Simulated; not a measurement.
# Sn3As: one candidate structure, part 3 of 3

Where does Sn3As go from the start given, structure listed in a database for this formula (P6_3/mmc, No. 194)?

DFT PBE, scalar-relativistic, plane waves, PAW. Earlier steps stand in the parts before.

**4. Variant: occupations.width 0.15, chi_scale 0.3**

Contents of input.yaml:

```yaml
crystal:
  lattice:
    - [6.6539606358, 0.0, 0.0]
    - [-3.3269803179, 5.7624989464, 0.0]
    - [0.0, 0.0, 5.3563867373]
  atoms:
    - { symbol: Sn, position: [0.341938517, 0.1709692585, 0.75] }
    - { symbol: Sn, position: [0.8290307415, 0.1709692585, 0.75] }
    - { symbol: Sn, position: [0.8290307415, 0.658061483, 0.75] }
    - { symbol: Sn, position: [0.658061483, 0.8290307415, 0.25] }
    - { symbol: Sn, position: [0.1709692585, 0.8290307415, 0.25] }
    - { symbol: Sn, position: [0.1709692585, 0.341938517, 0.25] }
    - { symbol: As, position: [0.6666666667, 0.3333333333, 0.25] }
    - { symbol: As, position: [0.3333333333, 0.6666666667, 0.75] }
basis:
  ecutwfc: 420
kpoints:
  mp_grid: { grid: [6, 6, 8] }
hamiltonian:
  xc: pbe
scf:
  occupations: { method: gaussian, width: 0.15 }
  initial_density: { chi_scale: 0.3 }
output:
  forces: true
  eigenvalues: true
  stress: true
```

Command:

```sh
$ dft run input.yaml --threads 1 --pin off --max-ram 2560MiB --backend cpu --events-out ev --progress --plain --runs-dir out
```

The program printed (excerpt; [...] marks lines left out):

```text
Warning: RAYON_NUM_THREADS=1 ignored (pool sized by the plan → 1); use --threads N
[...]
Pseudopotentials: kind: paw
Pseudopotential: Sn, paw, valence charge 14, recommended cutoff 420 eV (normal), Sn.paw
Pseudopotential: As, paw, valence charge 15, recommended cutoff 420 eV (normal), As.paw
Functional definition: PBE
[...]
Crystal: 8 atoms, lattice volume = 205.382 Å³
[...]
  atom   5  Sn    -0.00086499     0.00049940     0.00000000
  atom   6  Sn    -0.00000000    -0.00099880    -0.00000000
  atom   7  As     0.00000000    -0.00000000    -0.00000000
  atom   8  As     0.00000000     0.00000000     0.00000000
[...]
--- Stress (GPa, compression-positive) ---
       -0.033399      -0.000000       0.000000
       -0.000000      -0.033399       0.000000
        0.000000       0.000000       0.091350
  P = ⅓ Tr σ = 0.0082 GPa (0.082 kbar)
--- Band table (eV; the first three rows and the last of 35) ---
[...]
```

It took 33 s on 1 thread of Arm Neoverse V2, shared host; peak memory 0.63 GiB.

| run | ending | energy change | pressure (GPa) | gap (eV) | force (eV/Å) | cycles | time |
| --- | --- | --- | --- | --- | --- | --- | --- |
| step 3 | converged | 0 | 0.0 | 0.00 | 0.00 | - | 4.7 min |
| variant | converged | +0.1 meV/atom (σ→0) | 0.0 | 0.00 | 0.00 | 9 | 33 s |

Changing the smearing and start leaves the energy as it was (+0.1 meV/atom).

**5. Results**

What follows sums up all 3 parts. Changes of volume or cell count from the first structure of part 1.

Formation energies count from the elements, computed with the same settings in runs not shown here.

| quantity | value |
| --- | --- |
| cell | a = 6.654 Å, b = 6.654 Å, c = 5.356 Å, α = 90.00°, β = 90.00°, γ = 120.00° |
| space group | P6_3/mmc (No. 194) |
| volume | 25.67 Å³/atom |
| gap on the mesh | none (metal) |
| formation energy from the elements | +0.137 eV/atom |

The space group stayed P6_3/mmc, and from the first guess the volume went from 25.79 to 25.67 Å³/atom. The formation energy of +0.14 eV/atom is positive, so the elements lie lower than this structure; another structure of the compound can lie lower.
